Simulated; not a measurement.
**GaP: lattice vibrations and screening**

This session takes GaP and sets out to relax to small forces and stress and compute the phonons at Γ and, if it has a gap, its response to an electric field.

Program: an electronic-structure code. Level of theory: DFT r2SCAN, scalar-relativistic, plane waves, PAW. These are calculated values, not measurements.

1 further run of the same task is left out (set aside as unsound or not needed).

## 1. The system as given

It takes space group P6_3mc (No. 186, hexagonal). The conventional cell has a = 3.842 Å, b = 3.842 Å, c = 6.337 Å, α = 90.00°, β = 90.00°, γ = 120.00°. Around Ga (site symmetry 3m) lie 4 P at 2.36 to 2.37 Å. P (site symmetry 3m) has 4 Ga at 2.36 to 2.37 Å as nearest neighbours.

Coordinates:

```
Ga P
1.0
     3.84161    0.00000    0.00000
    -1.92080    3.32693    0.00000
     0.00000    0.00000    6.33714
Ga P
2 2
Cartesian
  1.9208 1.1090 3.1694
  0.0000 2.2180 0.0008
  1.9208 1.1090 5.5378
  0.0000 2.2180 2.3693
```

It goes back to an entry of the Materials Project, which need not be the stable form.

It is the result of an earlier relaxation at this level (volume 20.25 Å³/atom; gap on the mesh: 1.74 eV).

## 2. Tight relaxation for the response runs

Response functions are second derivatives at a minimum, so forces and stress are first brought close to zero on the mesh and occupations that the response runs use.

File input.yaml:

```yaml
crystal:
  lattice:
    - [3.8416063812, 0.0, 0.0]
    - [-1.9208031906, 3.3269287175, 0.0]
    - [0.0, 0.0, 6.3371385925]
  atoms:
    - { symbol: Ga, position: [0.6666666667, 0.3333333333, 0.5001284864] }
    - { symbol: Ga, position: [0.3333333333, 0.6666666667, 0.0001284864] }
    - { symbol: P, position: [0.6666666667, 0.3333333333, 0.8738715136] }
    - { symbol: P, position: [0.3333333333, 0.6666666667, 0.3738715136] }
basis:
  ecutwfc: 500
kpoints:
  mp_grid: { grid: [9, 9, 4] }
hamiltonian:
  xc: r2scan
scf:
  occupations: { method: fixed }
output:
  forces: true
  stress: true
  eigenvalues: true
relax:
  adjacent_minimum: "off"
  f_tol: 0.001
  max_steps: 60
  cell: { stress_tol: 0.01 }
```

Launch:

```
> dft run input.yaml --threads 2 --pin off --max-ram 5120MiB --backend cpu --events-out ev --progress --plain --runs-dir out
```

Output, shortened:

```text
Warning: RAYON_NUM_THREADS=2 ignored (pool sized by the plan → 2); use --threads N
[...]
Pseudopotentials: kind: paw
Pseudopotential: Ga, paw, valence charge 13, recommended cutoff 500 eV (meta_gga), Ga.paw
Pseudopotential: P, paw, valence charge 5, recommended cutoff 500 eV (meta_gga), P.paw
Functional definition: r2SCAN
[...]
Crystal: 4 atoms, lattice volume = 80.993 Å³
Basis set: ecut = 500 eV, 2033 PW (Γ), exchange–correlation on 120×120×192 points (64 copies of the dense FFT grid, shifted against one another)
Bands: 22, of which v1, the nominal top of the filled ones, is band 18 counted from 1 (17 counted from 0)
Symmetry: 12 space group operations
Space group: P63mc (ITA 186), of the structure as read, at distance tolerance 4.3e-5 Å
k-points: 36 of 324 (time reversal used)
[...]
SCF iter   1: F=—  HF=-9100.911986 eV  |F-HF|=—  |Δ(HF+E_count)|=         —  Δρ=8.87e-3  dr2=3.81e-2  dr2_τ=1.47e-2  ethr=1.77e-3  ⟨swp⟩=5.0  Hψ=3354  notcnv=0  defer=70
[...]
relax step   1: F+E_penalty+E_count = -9100.92930132 eV  Δ(F+E_penalty+E_count) = +0.000e0 eV  max|allowed force component| = 1.823e-3 eV/Å  Δτ_max = 0.0000 Å  P = +0.017 GPa  Ω = 80.993 Å³  (6 SCF iters, dr2 threshold 1.00e-7 eV, accepted)
[...]
SCF converged after 7 iterations
Free energy (F): -9100.929305 eV
[...]
E sigma→0 (E₀):  -9100.929305 eV
Fermi energy:    6.997984 eV
[...]
--- Forces (eV/Å), atoms counted from 1 ---
  atom   1  Ga     0.00000000     0.00000000    -0.00000791
  atom   2  Ga    -0.00000000    -0.00000000    -0.00000791
  atom   3  P      0.00000000     0.00000000     0.00000666
  atom   4  P      0.00000000    -0.00000000     0.00000666
[...]
--- Stress (GPa, compression-positive) ---
        0.001188       0.000000       0.000000
       -0.000000       0.001188       0.000000
        0.000000       0.000000       0.001621
  P = ⅓ Tr σ = 0.0013 GPa (0.013 kbar)
--- Band table (eV; the first three rows and the last of 36) ---
[... band rows left out ...]
[...]
--- Relaxed structure (3 steps of the walk, 3 accepted, 1 SCFs on fresh bases) ---
  F+E_penalty+E_count = -9100.92930546 eV   max|allowed force component| = 7.283e-6 eV/Å   (the final SCF, on the basis selected at the relaxed cell)
  cell:  # Å, volume = 81.0084 Å³
    - [3.8421783233774804, 0.0, 7.752689682240844e-21]
    - [-1.9210891616887402, 3.3274240339148005, -3.87634484112215e-21]
    - [1.278888675870983e-20, -2.820874960267129e-34, 6.336425497146804]
  atoms:
    - { symbol: Ga, position: [0.6666666666666666, 0.33333333333333326, 0.5000969008410199] }
    - { symbol: Ga, position: [0.33333333333333326, 0.6666666666666665, 9.690084101984635e-5] }
    - { symbol: P, position: [0.6666666666666666, 0.33333333333333326, 0.8739030991589805] }
    - { symbol: P, position: [0.33333333333333326, 0.6666666666666665, 0.3739030991589802] }
```

Run time: 34 s. Hardware: 2 threads of Arm Neoverse V1, shared host; peak memory 0.52 GiB.

The steps of the relaxation:

| step | energy from step 1 (eV/cell) | largest force component (eV/Å) | pressure (GPa) | volume (Å³) |
| --- | --- | --- | --- | --- |
| 1 | 0.0000 | 0.0018 | 0.02 | 80.99 |
| 2 | 0.0000 | 0.0008 | 0.00 | 81.01 |
| 3 | 0.0000 | 0.0000 | 0.00 | 81.01 |
| 4 | 0.0000 | 0.0000 | 0.00 | 81.01 |

Step 1 is the start. Step 4 repeats the geometry before it on a plane-wave basis chosen anew for that cell, so its energy need not be comparable with the rows above.

|  | before | after | change |
| --- | --- | --- | --- |
| a (Å) | 3.842 | 3.842 | 0.0 % |
| b (Å) | 3.842 | 3.842 | 0.0 % |
| c (Å) | 6.337 | 6.336 | 0.0 % |
| volume (Å³/atom) | 20.25 | 20.25 | 0.0 % |
| shortest distance (Å) | 2.358 | 2.358 | 0.0 % |
| space group (0.01 Å) | P6_3mc | P6_3mc | same |

Forces and stress were held to the start's 12 operations: a distortion of lower symmetry was not tested.

## 3. Zone-centre modes

File input.yaml:

```yaml
crystal:
  lattice:
    - [3.8421783234, 0.0, 0.0]
    - [-1.9210891617, 3.3274240339, 0.0]
    - [0.0, 0.0, 6.3364254971]
  atoms:
    - { symbol: Ga, position: [0.6666666667, 0.3333333333, 0.5000969008] }
    - { symbol: Ga, position: [0.3333333333, 0.6666666667, 9.69008e-05] }
    - { symbol: P, position: [0.6666666667, 0.3333333333, 0.8739030992] }
    - { symbol: P, position: [0.3333333333, 0.6666666667, 0.3739030992] }
basis:
  ecutwfc: 500
kpoints:
  mp_grid: { grid: [9, 9, 4] }
hamiltonian:
  xc: r2scan
scf:
  occupations: { method: fixed }
output:
  eigenvalues: true
phonons:
  method: dfpt
  dielectric: true
  rigid_motions: translations
  eigenvectors: true
```

Launch:

```
> dft run input.yaml --threads 2 --pin off --max-ram 5120MiB --backend cpu --events-out ev --progress --plain --runs-dir out
```

Output:

```text
Warning: RAYON_NUM_THREADS=2 ignored (pool sized by the plan → 2); use --threads N
Engine: dft, aarch64-unknown-linux-gnu
[... 4 set-up lines as earlier in the session ...]
  parameter k0 = 0.174
  parameter k1 = 0.065
  parameter a1 = 4.9479
  exchange = r2scan_x(k0 = k0, k1 = k1, a1 = a1)
  correlation = r2scan_c
Crystal: 4 atoms, lattice volume = 81.008 Å³
Basis set: ecut = 500 eV, 2033 PW (Γ), exchange–correlation on 150×150×240 points (125 copies of the dense FFT grid, shifted against one another)
Bands: 22, of which v1, the nominal top of the filled ones, is band 18 counted from 1 (17 counted from 0)
[... 1 set-up line as earlier in the session ...]
k-points: 95 of 324 (irreducible under 2 space group operations, time reversal used)
Non-local potential: Ga, projectors of the file, l = 0: 2, l = 1: 2, l = 2: 3, l = 3: 1
Non-local potential: P, projectors of the file, l = 0: 2, l = 1: 2, l = 2: 2
PAW form: soft (Blöchl's): semilocal exchange-correlation on the pseudo side does not see the compensation charge
PAW frozen core: Ga, regenerated for the run's functional (the file was generated under x = pbe(κ = 0.804, μ = 0.2195149727645171), c = pbe(β = 0.06672455060314922))
PAW frozen core: P, regenerated for the run's functional (the file was generated under x = pbe(κ = 0.804, μ = 0.2195149727645171), c = pbe(β = 0.06672455060314922))
PAW one-centre angular grid: Ga, 590 points (default); XC on 160 Gauss nodes
PAW one-centre angular grid: P, 302 points (default); XC on 160 Gauss nodes
Initial density: superposition of atomic densities (neutral atoms: chi_scale 0, normalization atom), corrected by the library's trained network
Initial wavefunctions: pseudopotential atomic-orbital guess
Functional: x = r2scan, c = r2scan; τ floored in thin density (d = 2e-4 eV/Å³)
SCF iter   1: F=—  HF=-9100.912034 eV  |F-HF|=—  |Δ(HF+E_count)|=         —  Δρ=8.85e-3  dr2=3.79e-2  dr2_τ=1.47e-2  ethr=1.77e-3  ⟨swp⟩=5.0  Hψ=8870  notcnv=0  defer=188
preconditioner: auto → Resta (q_TF=auto, 2.383 Å⁻¹)  ε∞=3.8  [insulator: Δε(μ)=1.657 eV  Ē_g=14.732 eV  n_scr=22 (ndim 8)  ℏωp=24.8 eV  f_vac=0.023  ε∞_Penn≈3.8]
SCF iter   2: F=—  HF=-9100.930269 eV  |F-HF|=—  |Δ(HF+E_count)|=   1.82e-2  Δρ=2.15e-3  dr2=2.14e-3  dr2_τ=1.93e-4  ethr=1.05e-4  ⟨swp⟩=2.8  Hψ=4872  notcnv=0  defer=188
SCF iter   3: F=—  HF=-9100.929158 eV  |F-HF|=—  |Δ(HF+E_count)|=   1.11e-3  Δρ=1.97e-3  dr2=1.32e-3  dr2_τ=2.49e-5  ethr=5.94e-6  ⟨swp⟩=2.3  Hψ=4031  notcnv=0  defer=188
SCF iter   4: F=—  HF=-9100.929288 eV  |F-HF|=—  |Δ(HF+E_count)|=   1.30e-4  Δρ=3.04e-4  dr2=4.41e-5  dr2_τ=1.78e-6  ethr=3.66e-6  ⟨swp⟩=2.0  Hψ=2282  notcnv=0  defer=188
SCF iter   5: F=—  HF=-9100.929303 eV  |F-HF|=—  |Δ(HF+E_count)|=   1.56e-5  Δρ=5.71e-5  dr2=2.28e-6  dr2_τ=2.30e-7  ethr=1.23e-7  ⟨swp⟩=2.0  Hψ=2690  notcnv=0  defer=183
SCF iter   6: F=—  HF=-9100.929305 eV  |F-HF|=—  |Δ(HF+E_count)|=   2.16e-6  Δρ=7.31e-6  dr2=6.71e-8  dr2_τ=1.34e-9  ethr=6.33e-9  ⟨swp⟩=2.7  Hψ=3691  notcnv=0  defer=180
SCF iter   7: F=—  HF=-9100.929305 eV  |F-HF|=—  |Δ(HF+E_count)|=   3.22e-8  Δρ=1.55e-6  dr2=1.82e-9  dr2_τ=5.68e-11  ethr=1.86e-10  ⟨swp⟩=2.0  Hψ=3800  notcnv=0  defer=180
SCF iter   8: F=-9100.929305 eV  HF=-9100.929305 eV  |F-HF|=2.36e-11  |Δ(HF+E_count)|=   1.22e-9  Δρ=3.19e-7  dr2=8.66e-11  dr2_τ=1.43e-12  ethr=1.00e-12  ⟨swp⟩=10.8  Hψ=15145  notcnv=0
SCF 1 converged in 8 iterations: F = -9100.929305 eV  dr2 = 8.66e-11
NSCF: frozen V_eff on 4 k-points
DFPT response loops at Γ: preconditioner auto → Resta (q_TF=auto, 2.383 Å⁻¹)  ε∞=5.9 (no band partly filled); β = 1.00, the filter's whole step (`scf.mixing.beta` (0.50) is not read by the response loops at its default; to damp them type it under 1.00, their step now; it binds the ground state too); Broyden in place of MSR1
── the response to a field inside a basis, on 10×10×4 k-points: an SCF that follows is theirs, and a resumed run solves both again ──
Bands: 19, of which v1, the nominal top of the filled ones, is band 18 counted from 1 (17 counted from 0)
k-points: 60 of 400 (irreducible under 4 space group operations, time reversal used)
Initial density: handed on by an earlier stage of this run
Initial wavefunctions: pseudopotential atomic-orbital guess (no wavefunctions were taken with the density)
Eigensolver: Dense (60 Hₖ)
SCF iter   1: F=—  HF=-9100.918725 eV  |F-HF|=—  |Δ(HF+E_count)|=         —  Δρ=7.44e-5  dr2=1.91e-6  dr2_τ=5.97e-7  ethr=1.00e-1
preconditioner: auto → Resta (q_TF=auto, 2.383 Å⁻¹)  ε∞=4.4  [insulator: Δε(μ)=1.879 eV  Ē_g=13.363 eV  n_scr=22 (ndim 8)  ℏωp=24.8 eV  f_vac=0.021  ε∞_Penn≈4.4]
SCF iter   2: F=—  HF=-9100.918728 eV  |F-HF|=—  |Δ(HF+E_count)|=   2.99e-6  Δρ=4.35e-5  dr2=6.96e-7  dr2_τ=1.42e-7  ethr=5.32e-9
SCF iter   3: F=—  HF=-9100.918729 eV  |F-HF|=—  |Δ(HF+E_count)|=   8.64e-7  Δρ=2.23e-5  dr2=2.31e-7  dr2_τ=2.82e-8  ethr=1.93e-9
SCF iter   4: F=-9100.918729 eV  HF=-9100.918729 eV  |F-HF|=6.87e-9  |Δ(HF+E_count)|=   1.75e-7  Δρ=2.72e-6  dr2=6.37e-9  dr2_τ=6.71e-10  ethr=6.43e-10
SCF 1 converged in 4 iterations: F = -9100.918729 eV  dr2 = 6.37e-9
DFPT response loops at Γ: preconditioner auto → Resta (q_TF=auto, 2.383 Å⁻¹)  ε∞=5.7 (no band partly filled); β = 1.00, the filter's whole step (`scf.mixing.beta` (0.50) is not read by the response loops at its default; to damp them type it under 1.00, their step now; it binds the ground state too); Broyden in place of MSR1
WARN: field response: ε∞ stands inside a basis, on 10×10×4 points; the force constants stand on the 9×9×4 k-mesh, whose period is 9.20 times the interband length at k = (0.0000, 0.0000, 0.0000), direct gap 1.739 eV, under 14: take them and everything formed from them as unconverged, and compare with a denser kpoints.mp_grid
SCF converged after 8 iterations
Free energy (F): -9100.929305 eV
Harris-Foulkes:  -9100.929305 eV  (|F-HF|=2.36e-11)
Internal energy: -9100.929305 eV  (E = F + TS)
E sigma→0 (E₀):  -9100.929305 eV
Fermi energy:    6.997984 eV
--- Per-component energies (eV) ---
  E_band       = -135.549170
  E_kinetic    = 370.976342
  E_local      = -4411.180870  (includes V_loc(G=0)·N_el)
  E_nonlocal   = 920.983097
  E_hartree    = 2043.756362
  E_xc         = -241.949227
  E_vxc        = -249.613489  (∫ρ·V_xc dr)
  E_paw        = -5159.770804  (= ΣΔE_a)
  E_vpaw       = -866.245368  (= ΣTr[D̂ρ^β])
  E_aug_tail   = -0.000086  (compensation charges beyond the density's cutoff)
  E_vtau       = 12.018770  (kinetic-family band-sum trace: ∫τ·v_τ [+ j·A + Jᵃ·Aᵃ] dr)
  E_ewald      = -2622.256296
  E_core_change = -1.487824  (= ΣΔE_core)
  E_smearing   = -0.000000  (= −TS)
  E_closure    = 0.000000  (closes the sum)
  Σ components = -9100.929305   (vs F -9100.929305, Δ=0.00e0)
--- Band table (eV; the first three rows and the last of 95) ---
  k-point 0: bands = ["-8.1935", "-8.0994", "-8.0944", "-8.0944", "-8.0783", "-8.0783", "-7.9974", "-7.9974", "-7.9767", "-7.9767", "-6.1395", "-3.9965", "0.0268", "5.6983", "5.6983", "6.8027", "6.9980", "6.9980", "8.7367", "9.3662", "10.9194", "10.9194"]
  k-point 1: bands = ["-8.1810", "-8.1149", "-8.0925", "-8.0925", "-8.0811", "-8.0811", "-7.9939", "-7.9939", "-7.9793", "-7.9793", "-5.9286", "-4.5018", "0.9193", "5.1875", "5.8520", "5.8520", "6.7573", "6.7573", "8.9437", "10.1687", "11.1408", "11.1408"]
  k-point 2: bands = ["-8.1494", "-8.1494", "-8.0873", "-8.0873", "-8.0873", "-8.0873", "-7.9862", "-7.9862", "-7.9862", "-7.9862", "-5.3318", "-5.3318", "2.8749", "2.8749", "6.2638", "6.2638", "6.2638", "6.2638", "9.5334", "9.5334", "11.7216", "11.7216"]
  k-point 94: bands = ["-8.1991", "-8.1991", "-8.0628", "-8.0628", "-8.0546", "-8.0546", "-7.9983", "-7.9983", "-7.9812", "-7.9812", "-3.8850", "-3.8850", "0.8830", "0.8830", "3.8383", "3.8383", "4.8208", "4.8208", "10.1416", "10.1416", "12.1759", "12.1759"]
--- Phonons (Γ-DFPT): 4 representative perturbations + reference, on 95 of 324 k-points (Σ response iterations 28) ---
  k mesh reduced under 2 symmetry operations, with k and −k counted as one. Each operation leaves every solved perturbation unchanged. A smaller set is not considered because the functional reads the kinetic-energy density
  ASR residual: 2.151e-4 → 0.000e0 eV/Å²; symmetrization residual: 8.316e-6 eV/Å²
  ASR residual per site (eV/Å²): 1.16e-4 1.16e-4 2.15e-4 2.15e-4
  Γ frequencies (cm⁻¹): 0.00 0.00 0.00 81.82 81.82 233.56 350.85 350.85 357.24 360.40 360.40 374.96
  ε∞ (high-frequency dielectric tensor):
        9.056801    -0.000000     0.000000
       -0.000000     9.056801    -0.000000
        0.000000    -0.000000     9.436776
  ε⁰ (static dielectric tensor: ions relaxed, cell fixed):
       10.876057     0.000000     0.000000
        0.000000    10.876057     0.000000
        0.000000     0.000000    11.593340
  ε⁰ − ε∞ (ionic part):
        1.819256     0.000000     0.000000
        0.000000     1.819256     0.000000
        0.000000     0.000000     2.156563
  softest optical mode at Γ: 81.82 cm⁻¹; the repairs (sum rule, projections) moved no ω² at Γ by more than (1.66 cm⁻¹)²
  Born effective charges Z* (e; rows j = field, columns β = displacement):
    site 0:
         2.04243    0.00000    0.00000
        -0.00000    2.04243   -0.00000
         0.00000    0.00000    2.20425
    site 1:
         2.04243    0.00000    0.00000
        -0.00000    2.04243   -0.00000
         0.00000   -0.00000    2.20425
    site 2:
        -2.04243   -0.00000   -0.00000
         0.00000   -2.04243    0.00000
        -0.00000   -0.00000   -2.20425
    site 3:
        -2.04243   -0.00000   -0.00000
         0.00000   -2.04243    0.00000
        -0.00000    0.00000   -2.20425
  Z* charge neutrality: 2.472e-2 e pre-enforcement
  solved inside a basis spanned on kpoints, on 10×10×4 k-points, its susceptibility summed on 14×14×8: ε∞ is read to err by 5.1e-2, Z* by 2.9e-2 e (field_mesh: kpoints solves on kpoints); Z* is corrected for what the basis lacks
  optical modes at Γ without the LO–TO term, one row a degenerate level:
      ω (cm⁻¹)  modes    IR ((D/Å)²/amu)
         81.82      2             0.0000
        233.56      1             0.0000
        350.85      2             0.0000
        357.24      1            10.4535
        360.40      2            17.9499
        374.96      1             0.0000
  optical modes at Γ + LO–TO along q̂ = [1.0000, 0.0000, 0.0000]:
      ω (cm⁻¹)  modes    IR ((D/Å)²/amu)
         81.82      2             0.0000
        233.56      1             0.0000
        350.85      2             0.0000
        357.24      1            10.4535
        360.40      1             8.9750
        374.96      1             0.0000
        394.94      1             8.9750
  optical modes at Γ + LO–TO along q̂ = [0.0000, 1.0000, 0.0000]:
      ω (cm⁻¹)  modes    IR ((D/Å)²/amu)
         81.82      2             0.0000
        233.56      1             0.0000
        350.85      2             0.0000
        357.24      1            10.4535
        360.40      1             8.9750
        374.96      1             0.0000
        394.94      1             8.9750
  optical modes at Γ + LO–TO along q̂ = [0.0000, 0.0000, 1.0000]:
      ω (cm⁻¹)  modes    IR ((D/Å)²/amu)
         81.82      2             0.0000
        233.56      1             0.0000
        350.85      2             0.0000
        360.40      2            17.9499
        374.96      1             0.0000
        395.96      1            10.4535
```

Run time: 6.4 min. Hardware: 2 threads of Arm Neoverse V1, shared host; peak memory 2.2 GiB.

The optical modes at Γ, the three translations left out and without the macroscopic field of LO modes (i: imaginary):

```csv
cm⁻¹,THz,modes,IR intensity ((D/Å)²/amu)
82,2.45,2,0.00
234,7.00,1,0.00
351,10.52,2,0.00
357,10.71,1,10.45
360,10.80,2,17.95
375,11.24,1,0.00
```

Displacements in the lowest optical mode (82 cm⁻¹), eigenvector over the root of the mass, scaled so that the longest move is 1. It is one member of a degenerate level, so its direction within the level is arbitrary.

```csv
atom,x,y,z
Ga1,0.00,-1.00,0.00
Ga2,0.00,1.00,0.00
P3,0.00,0.90,0.00
P4,0.00,-0.90,0.00
```

Displacements in the highest mode (375 cm⁻¹), eigenvector over the root of the mass, scaled so that the longest move is 1.

```csv
atom,x,y,z
Ga1,0.00,0.00,-0.08
Ga2,0.00,0.00,0.08
P3,0.00,0.00,1.00
P4,0.00,0.00,-1.00
```

Born effective charges (e), diagonal parts, one row a distinct site:

```csv
atom,Z*xx,Z*yy,Z*zz,mean
Ga1,2.04,2.04,2.20,2.10
P3,-2.04,-2.04,-2.20,-2.10
```

Each polar mode adds Δε = (4.92064×10⁷/V)·S/ν² along z (S its oscillator strength in e²/amu, ν in cm⁻¹, V = 81.01 Å³):

```csv
ν (cm⁻¹),S_zz,Δε
357.2,0.4531,2.16
```

The sum is 2.16; with ε∞,zz = 9.44 that makes 11.59, and the run's static tensor has 11.59.

For a wave vector along z the longitudinal modes lie at 396 cm⁻¹. The Lyddane–Sachs–Teller product Π(ν_LO/ν_TO)² = 1.23 matches ε0/ε∞ = 1.23.

[end of part 1 of 2]
